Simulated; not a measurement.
**Al (210): what the settings of a slab run do**

Aim: change the settings of a slab run of Al (210), some on purpose to poor values, and see what happens to convergence, surface energy and work function.

Method: DFT PBEsol, scalar-relativistic, plane waves, PAW.

2 further runs of the same task are left out: 2 set aside as unsound or not needed.

**1. The structure to begin with**

It takes space group C2/m (No. 12, monoclinic). Conventional cell: a = 8.979 Å, b = 4.016 Å, c = 25.775 Å, α = 90.00°, β = 90.00°, γ = 90.00°. Around Al (site symmetry m) lie 6 Al at 2.84 Å. Around Al (site symmetry m) lie 9 Al at 2.84 Å. Around Al (site symmetry m) lie 11 Al at 2.84 Å. Al (site symmetry m) is surrounded by 12 Al at 2.84 Å. Al (site symmetry 2/m) is surrounded by 12 Al at 2.84 Å.

As a file:

```
Al
1.0
     4.01556    0.00000    0.00000
    -2.00778    4.48953    0.00000
     0.00000    0.00000   25.77487
Al
13
Cartesian
  2.0078 1.7958 7.5000
  0.0000 3.5916 8.3979
  0.0000 0.8979 9.2958
  2.0078 2.6937 10.1937
  2.0078 0.0000 11.0916
  0.0000 1.7958 11.9895
  2.0078 3.5916 12.8874
  2.0078 0.8979 13.7853
  0.0000 2.6937 14.6832
  0.0000 0.0000 15.5812
  2.0078 1.7958 16.4791
  0.0000 3.5916 17.3770
  0.0000 0.8979 18.2749
```

It is a (210) slab, 10.8 Å thick as cut, with 15 Å of vacuum; its outer planes are Al (top) and Al (bottom), with the atoms at the bulk's places. The base run, made before with the input below, converged in 6 cycles: energy -6816.3472 eV, largest force 0.327 eV/Å, work function 4.24 eV.

The input, input.yaml:

```yaml
crystal:
  lattice:
    - [4.0155561815, 0.0, 0.0]
    - [-2.0077780908, 4.4895282947, 0.0]
    - [0.0, 0.0, 25.7748679073]
  atoms:
    - { symbol: Al, position: [0.7, 0.4, 0.2909811227] }
    - { symbol: Al, position: [0.4, 0.8, 0.3258176022] }
    - { symbol: Al, position: [0.1, 0.2, 0.3606540818] }
    - { symbol: Al, position: [0.8, 0.6, 0.3954905613] }
    - { symbol: Al, position: [0.5, 0.0, 0.4303270409] }
    - { symbol: Al, position: [0.2, 0.4, 0.4651635204] }
    - { symbol: Al, position: [0.9, 0.8, 0.5] }
    - { symbol: Al, position: [0.6, 0.2, 0.5348364796] }
    - { symbol: Al, position: [0.3, 0.6, 0.5696729591] }
    - { symbol: Al, position: [0.0, 0.0, 0.6045094387] }
    - { symbol: Al, position: [0.7, 0.4, 0.6393459182] }
    - { symbol: Al, position: [0.4, 0.8, 0.6741823978] }
    - { symbol: Al, position: [0.1, 0.2, 0.7090188773] }
basis:
  ecutwfc: 420
kpoints:
  mp_grid: { grid: [10, 8, 1] }
hamiltonian:
  xc: pbesol
scf:
  occupations: { method: gaussian, width: 0.1 }
output:
  forces: true
  stress: true
  eigenvalues: true
  write_density: true
  write_potential: true
  elf: true
  volumetric_format: npy
efield:
  axis: 3
  dipole_correction: true
  ramp_width: 0.04
```

**2. Changed: field of 1.5 V/Å along c**

The cell repeats along c, and a dipole correction in the vacuum removes the field between the copies.

Edit input.yaml of step 1 so:

```diff
@@ -27,2 +27,3 @@
   occupations: { method: gaussian, width: 0.1 }
+  max_iter: 60
 output:
@@ -31,6 +32,2 @@
   eigenvalues: true
-  write_density: true
-  write_potential: true
-  elf: true
-  volumetric_format: npy
 efield:
@@ -39 +36,2 @@
   ramp_width: 0.04
+  amplitude: 1.5
```

Command:

```console
dft run input.yaml --threads 1 --pin off --max-ram 2560MiB --backend cpu --events-out ev --progress --plain --runs-dir out
```

Output, shortened:

```text
Warning: crystal.symmetry: narrowed to the stabiliser of the k-point mesh — unitary ops 2 → 1; excluded 1 operation that carries a point of the 10×8×1 mesh (shift [0, 0, 0]) off the mesh (the run samples exactly the mesh kpoints.mp_grid names, as under crystal.symmetry.detect: false, and [...]
Warning: RAYON_NUM_THREADS=1 ignored (pool sized by the plan → 1); use --threads N
[...]
Pseudopotentials: kind: paw
Pseudopotential: Al, paw, valence charge 3, recommended cutoff 420 eV (normal), Al.paw
Functional definition: PBEsol
[...]
Crystal: 13 atoms, lattice volume = 464.668 Å³
Basis set: ecut = 420 eV, 9103 PW (Γ), exchange–correlation on 54×72×360 points (8 copies of the dense FFT grid, shifted against one another)
Bands: 33, of which v1, the nominal top of the filled ones, is band 20 counted from 1 (19 counted from 0)
Symmetry: 1 space group operations
k-points: 42 of 80 (time reversal used)
[...]
SCF iter   1: F=—  HF=-6821.915405 eV  |F-HF|=—  |Δ(HF+E_count)|=         —  Δρ=2.31e-2  dr2=6.03e1  ethr=3.10e-3  p=2.372 e·Å  D=9.24e-1 V/Å  ΔV_dip=-23.81 eV  dr2_dipole=1.47e1  V_vac-E_F(+/−)=14.36/5.55 eV  ⟨swp⟩=11.2  Hψ=10151  notcnv=0  defer=6
[...]
SCF iter  10: F=-6817.901120 eV  HF=-6817.901120 eV  |F-HF|=8.82e-9  |Δ(HF+E_count)|=   2.51e-8  Δρ=5.97e-7  dr2=1.51e-8  ethr=2.56e-10  p=2.061 e·Å  D=8.03e-1 V/Å  ΔV_dip=-20.68 eV  dr2_dipole=7.29e-9  V_vac-E_F(+/−)=11.88/0.38 eV  ⟨swp⟩=30.5  Hψ=13757  notcnv=0
WARN: efield: at this solve's end the planar-averaged density reaches 2.04e-4 e/Å³ inside the ramp window [0.9412, 0.1238] (bound 1e-5 e/Å³); the window's nearer edge stands 4.31 Å from this solve's nearest atom along the axis. Its free energy, forces, stress, dipole, levels and responses [...]
SCF converged after 10 iterations
Free energy (F): -6817.901120 eV
[...]
E sigma→0 (E₀):  -6817.881928 eV
Entropy (-TS):   -0.038385 eV (-2.953 meV/atom)
Fermi energy:    1.232480 eV
Dipole field:    D = 0.802449 V/Å  (p = 2.060625 e·Å, saw-weighted, corrected)
Work function:   not extracted (applied field tilts the vacuum); planar V_es + V_field profile in the machine report
Levels:          The Fermi level and band energies are counted from a zero that moves with the ramp; work functions are not
Vacuum region:   at the solve's end the planar-averaged density reaches 2.04e-4 e/Å³ inside the ramp window [0.9412, 0.1238] (bound 1e-5 e/Å³)
[...]
--- Forces (eV/Å), atoms counted from 1 ---
  atom   1  Al    -0.00396130    -0.05438434     0.24192030
  atom   2  Al    -0.00086409     0.10303779    -0.27636415
  atom   3  Al    -0.00337474    -0.03481456    -0.07544914
  atom   4  Al     0.01178600     0.02767347    -0.07681856
  atom   5  Al     0.00080351    -0.03838996     0.00474543
  atom   6  Al    -0.01061173    -0.05072063    -0.05730843
  atom   7  Al    -0.00127665    -0.00230992    -0.00714821
  atom   8  Al     0.01121431     0.07609504     0.02321841
[...]
--- Stress (GPa, compression-positive) ---
       -0.586372       0.045690       0.011516
        0.045690      -0.765419      -0.005428
        0.011516      -0.005428       0.418490
  P = ⅓ Tr σ = -0.3111 GPa (-3.111 kbar)
--- Band table (eV; the first three rows and the last of 42) ---
[...]
```

It took 46 s on 1 thread of AMD EPYC 9R45 (Zen 5), shared host; peak memory 0.86 GiB.

**3. Try: dipole correction along a**

Edit input.yaml of step 2 so:

```diff
@@ -27,3 +27,2 @@
   occupations: { method: gaussian, width: 0.1 }
-  max_iter: 60
 output:
@@ -33,5 +32,4 @@
 efield:
-  axis: 3
+  axis: 1
   dipole_correction: true
   ramp_width: 0.04
-  amplitude: 1.5
```

Command:

```console
dft run input.yaml --threads 1 --pin off --max-ram 2560MiB --backend cpu --events-out ev --progress --plain --runs-dir out
```

Output:

```text
Warning: RAYON_NUM_THREADS=1 ignored (pool sized by the plan → 1); use --threads N
Engine: dft, x86_64-unknown-linux-gnu
Pseudopotentials: kind: paw
Pseudopotential: Al, paw, valence charge 3, recommended cutoff 420 eV (normal), Al.paw
Functional definition: PBEsol
  exchange = pbesol_x
  correlation = pbesol_c
Crystal: 13 atoms, lattice volume = 464.668 Å³
Basis set: ecut = 420 eV, 9103 PW (Γ), exchange–correlation on 54×72×360 points (8 copies of the dense FFT grid, shifted against one another)
Bands: 33, of which v1, the nominal top of the filled ones, is band 20 counted from 1 (19 counted from 0)
Symmetry: 1 space group operations
k-points: 42 of 80 (time reversal used)
Non-local potential: Al, projectors of the file, l = 0: 2, l = 1: 2, l = 2: 1
PAW form: soft (Blöchl's): semilocal exchange-correlation on the pseudo side does not see the compensation charge
PAW frozen core: Al, regenerated for the run's functional, and the local potential with it (the file was generated under x = pbe(κ = 0.804, μ = 0.2195149727645171), c = pbe(β = 0.06672455060314922))
PAW one-centre angular grid: Al, 110 points (default); XC on 64 Gauss nodes
Initial density: superposition of atomic densities (neutral atoms: chi_scale 0, normalization atom), corrected by the library's trained network
Initial wavefunctions: pseudopotential atomic-orbital guess
Functional: x = pbesol(κ = 0.804, μ = 0.12345679012345678), c = pbesol(β = 0.046)
Error: efield: ion 6 (Al) at fractional coordinate 0.9000 along the field axis lies inside the sawtooth ramp with 2 of the planes that the density is read on at each end, [0.8559, 0.0441] — the ramp must sit in vacuum (an ion there feels the fictitious reversed slope); set or move the ramp (efield.ramp_position / ramp_width) or move the geometry
```

Run time: 0.44 s. Hardware: 1 thread of AMD EPYC 9R45 (Zen 5), shared host; peak memory 0.51 GiB.

The program refused the input.

**4. Changed: occupations fermi-dirac 0.025 eV**

Edit input.yaml of step 3 so:

```diff
@@ -26,3 +26,3 @@
 scf:
-  occupations: { method: gaussian, width: 0.1 }
+  occupations: { method: fermi_dirac, width: 0.025 }
 output:
@@ -32,3 +32,3 @@
 efield:
-  axis: 1
+  axis: 3
   dipole_correction: true
```

Command:

```console
dft run input.yaml --threads 1 --pin off --max-ram 2560MiB --backend cpu --events-out ev --progress --plain --runs-dir out
```

Output, shortened:

```text
Warning: crystal.symmetry: narrowed to the stabiliser of the k-point mesh — unitary ops 2 → 1; excluded 1 operation that carries a point of the 10×8×1 mesh (shift [0, 0, 0]) off the mesh (the run samples exactly the mesh kpoints.mp_grid names, as under crystal.symmetry.detect: false, and [...]
Warning: RAYON_NUM_THREADS=1 ignored (pool sized by the plan → 1); use --threads N
[...]
Pseudopotentials: kind: paw
Pseudopotential: Al, paw, valence charge 3, recommended cutoff 420 eV (normal), Al.paw
Functional definition: PBEsol
[...]
Crystal: 13 atoms, lattice volume = 464.668 Å³
Basis set: ecut = 420 eV, 9103 PW (Γ), exchange–correlation on 54×72×360 points (8 copies of the dense FFT grid, shifted against one another)
Bands: 33, of which v1, the nominal top of the filled ones, is band 20 counted from 1 (19 counted from 0)
Symmetry: 1 space group operations
k-points: 42 of 80 (time reversal used)
[...]
SCF converged after 6 iterations
Free energy (F): -6816.354164 eV
[...]
E sigma→0 (E₀):  -6816.345460 eV
Entropy (-TS):   -0.017408 eV (-1.339 meV/atom)
Fermi energy:    1.393055 eV
Dipole field:    D = 0.000001 V/Å  (p = 0.000003 e·Å, saw-weighted, corrected)
Work function:   Φ+ = 4.2392 eV   Φ− = 4.2392 eV
Levels:          The Fermi level and band energies are counted from a zero that moves with the ramp; work functions are not
[...]
--- Forces (eV/Å), atoms counted from 1 ---
  atom   1  Al    -0.00648508    -0.03905774     0.32692896
  atom   2  Al    -0.00197778     0.08615175    -0.28267587
  atom   3  Al    -0.00290612    -0.02889475    -0.06754517
  atom   4  Al     0.01403562     0.01711697    -0.04575972
  atom   5  Al     0.00163110    -0.01582162    -0.01481803
  atom   6  Al    -0.01393031    -0.06465261    -0.04339224
  atom   7  Al     0.00000115    -0.00000204     0.00000206
  atom   8  Al     0.01393054     0.06465658     0.04339541
[...]
--- Stress (GPa, compression-positive) ---
       -1.054110       0.056764       0.017916
        0.056764      -1.255084      -0.022253
        0.017915      -0.022253      -0.042501
  P = ⅓ Tr σ = -0.7839 GPa (-7.839 kbar)
--- Band table (eV; the first three rows and the last of 42) ---
[...]
```

It took 24 s on 1 thread of AMD EPYC 9R45 (Zen 5), shared host; peak memory 0.86 GiB.

From the log: work function 4.24 eV.

**5. Try: occupations cold 0.2 eV**

Edit input.yaml of step 4 so:

```diff
@@ -26,3 +26,3 @@
 scf:
-  occupations: { method: fermi_dirac, width: 0.025 }
+  occupations: { method: cold, width: 0.2 }
 output:
```

Command:

```console
dft run input.yaml --threads 1 --pin off --max-ram 2560MiB --backend cpu --events-out ev --progress --plain --runs-dir out
```

Output, shortened:

```text
Warning: crystal.symmetry: narrowed to the stabiliser of the k-point mesh — unitary ops 2 → 1; excluded 1 operation that carries a point of the 10×8×1 mesh (shift [0, 0, 0]) off the mesh (the run samples exactly the mesh kpoints.mp_grid names, as under crystal.symmetry.detect: false, and [...]
Warning: RAYON_NUM_THREADS=1 ignored (pool sized by the plan → 1); use --threads N
[...]
Pseudopotentials: kind: paw
Pseudopotential: Al, paw, valence charge 3, recommended cutoff 420 eV (normal), Al.paw
Functional definition: PBEsol
[...]
Crystal: 13 atoms, lattice volume = 464.668 Å³
Basis set: ecut = 420 eV, 9103 PW (Γ), exchange–correlation on 54×72×360 points (8 copies of the dense FFT grid, shifted against one another)
Bands: 33, of which v1, the nominal top of the filled ones, is band 20 counted from 1 (19 counted from 0)
Symmetry: 1 space group operations
k-points: 42 of 80 (time reversal used)
[...]
Free energy (F): -6816.356307 eV
[...]
E sigma→0 (E₀):  -6816.348619 eV
Entropy (-TS):   -0.023063 eV (-1.774 meV/atom)
Fermi energy:    1.402134 eV
Dipole field:    D = 0.000001 V/Å  (p = 0.000002 e·Å, saw-weighted, corrected)
Work function:   Φ+ = 4.2374 eV   Φ− = 4.2374 eV
Levels:          The Fermi level and band energies are counted from a zero that moves with the ramp; work functions are not
[...]
--- Forces (eV/Å), atoms counted from 1 ---
  atom   1  Al    -0.00423734    -0.03972846     0.31288760
  atom   2  Al    -0.00148987     0.08023422    -0.29209390
  atom   3  Al     0.00000512    -0.02431551    -0.07510822
  atom   4  Al     0.00833660     0.01944704    -0.04915625
  atom   5  Al    -0.00183578    -0.01999576    -0.01760765
  atom   6  Al    -0.00850407    -0.06515025    -0.05073755
  atom   7  Al     0.00000048    -0.00000290     0.00000266
  atom   8  Al     0.00850392     0.06515479     0.05074027
[...]
--- Stress (GPa, compression-positive) ---
       -1.094588       0.016669       0.012365
        0.016669      -1.299382      -0.011635
        0.012365      -0.011635       0.071790
  P = ⅓ Tr σ = -0.7741 GPa (-7.741 kbar)
--- Band table (eV; the first three rows and the last of 42) ---
[...]
```

It took 24 s on 1 thread of AMD EPYC 9R45 (Zen 5), shared host; peak memory 0.86 GiB.

This gives work function 4.24 eV.

**6. Setting: field of 0.1 V/Å along c**

Edit input.yaml of step 5 so:

```diff
@@ -26,3 +26,4 @@
 scf:
-  occupations: { method: cold, width: 0.2 }
+  occupations: { method: gaussian, width: 0.1 }
+  max_iter: 74
 output:
@@ -35 +36,2 @@
   ramp_width: 0.04
+  amplitude: 0.1
```

Command:

```console
dft run input.yaml --threads 1 --pin off --max-ram 2560MiB --backend cpu --events-out ev --progress --plain --runs-dir out
```

Output, shortened:

```text
Warning: crystal.symmetry: narrowed to the stabiliser of the k-point mesh — unitary ops 2 → 1; excluded 1 operation that carries a point of the 10×8×1 mesh (shift [0, 0, 0]) off the mesh (the run samples exactly the mesh kpoints.mp_grid names, as under crystal.symmetry.detect: false, and [...]
Warning: RAYON_NUM_THREADS=1 ignored (pool sized by the plan → 1); use --threads N
[...]
Pseudopotentials: kind: paw
Pseudopotential: Al, paw, valence charge 3, recommended cutoff 420 eV (normal), Al.paw
Functional definition: PBEsol
[...]
Crystal: 13 atoms, lattice volume = 464.668 Å³
Basis set: ecut = 420 eV, 9103 PW (Γ), exchange–correlation on 54×72×360 points (8 copies of the dense FFT grid, shifted against one another)
Bands: 33, of which v1, the nominal top of the filled ones, is band 20 counted from 1 (19 counted from 0)
Symmetry: 1 space group operations
k-points: 42 of 80 (time reversal used)
[...]
Free energy (F): -6816.372892 eV
[...]
E sigma→0 (E₀):  -6816.354005 eV
Entropy (-TS):   -0.037773 eV (-2.906 meV/atom)
Fermi energy:    1.393325 eV
Dipole field:    D = 0.052879 V/Å  (p = 0.135789 e·Å, saw-weighted, corrected)
Work function:   not extracted (applied field tilts the vacuum); planar V_es + V_field profile in the machine report
Levels:          The Fermi level and band energies are counted from a zero that moves with the ramp; work functions are not
[...]
--- Forces (eV/Å), atoms counted from 1 ---
  atom   1  Al    -0.00453013    -0.04094859     0.32516796
  atom   2  Al    -0.00094945     0.08575951    -0.28429574
  atom   3  Al    -0.00261464    -0.02688768    -0.07231910
  atom   4  Al     0.01183105     0.01795764    -0.05150974
  atom   5  Al     0.00139102    -0.01998524    -0.01391869
  atom   6  Al    -0.01087634    -0.06400203    -0.04634938
  atom   7  Al    -0.00008420    -0.00008659    -0.00029706
  atom   8  Al     0.01091230     0.06549998     0.04376049
[...]
--- Stress (GPa, compression-positive) ---
       -1.070367       0.046061       0.009384
        0.046061      -1.264088      -0.015754
        0.009384      -0.015754      -0.003207
  P = ⅓ Tr σ = -0.7792 GPa (-7.792 kbar)
--- Band table (eV; the first three rows and the last of 42) ---
[...]
```

It took 37 s on 1 thread of AMD EPYC 9R45 (Zen 5), shared host; peak memory 0.86 GiB.

**7. Try: k mesh 1×8×1**

Edit input.yaml of step 6 so:

```diff
@@ -22,3 +22,3 @@
 kpoints:
-  mp_grid: { grid: [10, 8, 1] }
+  mp_grid: { grid: [1, 8, 1] }
 hamiltonian:
@@ -27,3 +27,2 @@
   occupations: { method: gaussian, width: 0.1 }
-  max_iter: 74
 output:
@@ -36,2 +35 @@
   ramp_width: 0.04
-  amplitude: 0.1
```

Command:

```console
dft run input.yaml --threads 1 --pin off --max-ram 2560MiB --backend cpu --events-out ev --progress --plain --runs-dir out
```

Output, shortened:

```text
Warning: RAYON_NUM_THREADS=1 ignored (pool sized by the plan → 1); use --threads N
[...]
Pseudopotentials: kind: paw
Pseudopotential: Al, paw, valence charge 3, recommended cutoff 420 eV (normal), Al.paw
Functional definition: PBEsol
[...]
Crystal: 13 atoms, lattice volume = 464.668 Å³
Basis set: ecut = 420 eV, 9103 PW (Γ), exchange–correlation on 54×72×360 points (8 copies of the dense FFT grid, shifted against one another)
Bands: 33, of which v1, the nominal top of the filled ones, is band 20 counted from 1 (19 counted from 0)
Symmetry: 2 space group operations
k-points: 5 of 8 (time reversal used)
[...]
SCF iter   1: F=—  HF=-6802.532478 eV  |F-HF|=—  |Δ(HF+E_count)|=         —  Δρ=6.48e-3  dr2=8.68e-1  ethr=1.77e-3  p=0.000 e·Å  D=2.91e-14 V/Å  ΔV_dip=-0.00 eV  dr2_dipole=1.04e-5  V_vac-E_F(+/−)=3.56/3.56 eV  ⟨swp⟩=10.0  Hψ=1089  notcnv=0  defer=3
[...]
Fermi energy:    1.632116 eV
Dipole field:    D = 0.000004 V/Å  (p = 0.000011 e·Å, saw-weighted, corrected)
Work function:   Φ+ = 4.3383 eV   Φ− = 4.3384 eV
Levels:          The Fermi level and band energies are counted from a zero that moves with the ramp; work functions are not
[...]
--- Forces (eV/Å), atoms counted from 1 ---
  atom   1  Al     0.00000000    -0.13445783    -0.19735081
  atom   2  Al    -0.00000000     0.11791893     0.30018657
  atom   3  Al     0.00000000    -0.06484313     0.64781712
  atom   4  Al    -0.00000000     0.05684088    -0.19785094
  atom   5  Al     0.00000000    -0.08480686     0.18185678
  atom   6  Al     0.00000000    -0.01214115     0.10599873
  atom   7  Al    -0.00000000     0.00004889     0.00002357
  atom   8  Al    -0.00000000     0.01205302    -0.10601720
[...]
--- Stress (GPa, compression-positive) ---
        6.541094       0.000000      -0.000000
        0.000000      -2.042433       0.301990
       -0.000000       0.301990      -1.725826
  P = ⅓ Tr σ = 0.9243 GPa (9.243 kbar)
--- Band table (eV; the first three rows and the last of 5) ---
[...]
```

It took 3.5 s on 1 thread of AMD EPYC 9R45 (Zen 5), shared host; peak memory 0.53 GiB.

From the log: work function 4.34 eV.

**8. Try: occupations methfessel-paxton 0.2 eV**

Edit input.yaml of step 7 so:

```diff
@@ -22,3 +22,3 @@
 kpoints:
-  mp_grid: { grid: [1, 8, 1] }
+  mp_grid: { grid: [10, 8, 1] }
 hamiltonian:
@@ -26,3 +26,3 @@
 scf:
-  occupations: { method: gaussian, width: 0.1 }
+  occupations: { method: methfessel_paxton, width: 0.2 }
 output:
```

Command:

```console
dft run input.yaml --threads 1 --pin off --max-ram 2560MiB --backend cpu --events-out ev --progress --plain --runs-dir out
```

Output, shortened:

```text
Warning: crystal.symmetry: narrowed to the stabiliser of the k-point mesh — unitary ops 2 → 1; excluded 1 operation that carries a point of the 10×8×1 mesh (shift [0, 0, 0]) off the mesh (the run samples exactly the mesh kpoints.mp_grid names, as under crystal.symmetry.detect: false, and [...]
Warning: RAYON_NUM_THREADS=1 ignored (pool sized by the plan → 1); use --threads N
[...]
Pseudopotentials: kind: paw
Pseudopotential: Al, paw, valence charge 3, recommended cutoff 420 eV (normal), Al.paw
Functional definition: PBEsol
[...]
Crystal: 13 atoms, lattice volume = 464.668 Å³
Basis set: ecut = 420 eV, 9103 PW (Γ), exchange–correlation on 54×72×360 points (8 copies of the dense FFT grid, shifted against one another)
Bands: 33, of which v1, the nominal top of the filled ones, is band 20 counted from 1 (19 counted from 0)
Symmetry: 1 space group operations
k-points: 42 of 80 (time reversal used)
[...]
Free energy (F): -6816.352492 eV
[...]
E sigma→0 (E₀):  -6816.349336 eV
Entropy (-TS):   -0.012626 eV (-0.971 meV/atom)
Fermi energy:    1.396389 eV
Dipole field:    D = 0.000001 V/Å  (p = 0.000002 e·Å, saw-weighted, corrected)
Work function:   Φ+ = 4.2408 eV   Φ− = 4.2409 eV
Levels:          The Fermi level and band energies are counted from a zero that moves with the ramp; work functions are not
[...]
--- Forces (eV/Å), atoms counted from 1 ---
  atom   1  Al    -0.00411601    -0.04495188     0.31948602
  atom   2  Al    -0.00123728     0.08430671    -0.28599051
  atom   3  Al    -0.00175625    -0.02466017    -0.07434737
  atom   4  Al     0.01117939     0.01688904    -0.04916661
  atom   5  Al    -0.00003852    -0.01916606    -0.01771035
  atom   6  Al    -0.01030406    -0.06618452    -0.04931365
  atom   7  Al     0.00000066    -0.00000263     0.00000248
  atom   8  Al     0.01030383     0.06618892     0.04931635
[...]
--- Stress (GPa, compression-positive) ---
       -1.075440       0.027081       0.009102
        0.027081      -1.296133       0.000381
        0.009102       0.000381       0.025776
  P = ⅓ Tr σ = -0.7819 GPa (-7.819 kbar)
--- Band table (eV; the first three rows and the last of 42) ---
[...]
```

Run time: 23 s. Hardware: 1 thread of AMD EPYC 9R45 (Zen 5), shared host; peak memory 0.86 GiB.

This gives work function 4.24 eV.

(Continued in part 2 of 2.)
